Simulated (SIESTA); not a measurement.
# LiS in SIESTA: the effect of basis

LiS:

```xyz
2
Lattice="-1.4962 1.4962 3.7420 1.4962 -1.4962 3.7420 1.4962 1.4962 -3.7420" Properties=species:S:1:pos:R:3 pbc="T T T"
S     0.0000    1.4962    1.8710
Li    0.0000    0.0000    3.7420
```

The cell comes from a database or a generator and needn't be the stable form of this composition.

Alike in all runs:

| Item | Value |
| --- | --- |
| Program | SIESTA 5.4.2 |
| Task | band structure |
| Functional | PBE |
| Potentials or basis | PseudoDojo 0.4 standard (PBE files) |
| Grid cutoff | 800 Ry |
| Energy shift | 0.003 Ry |
| k mesh | 12 × 12 × 12 |
| Occupations | fermi-dirac, width 0.05 eV |
| Spin | no spin polarisation |

**Question.** One run gave: pressure 0.9 GPa. Which basis did it use?
A. DZDP
B. SZP
C. TZDP
D. DZP
E. TZP

**Answer.** B.

| basis | pressure (GPa) |
| --- | --- |
| SZP | 0.9 |
| DZP | 0.3 |
| DZDP | 0.3 |
| TZP | 0.0 |
| TZDP | 0.0 |

Caveats: the basis of atomic orbitals isn't converged, which shifts pressures, moduli and gaps.

Run times: 5 timed runs behind this (PBE band structure; inputs of 2 atoms) took 29 to 79 s of wall time each (median 48 s), on one thread of Intel Xeon 6975P-C (Granite Rapids). Launch command of the longest: `siesta < LiS.fdf > LiS.out 2>&1`. The hosts were shared with other jobs, which can slow a run.
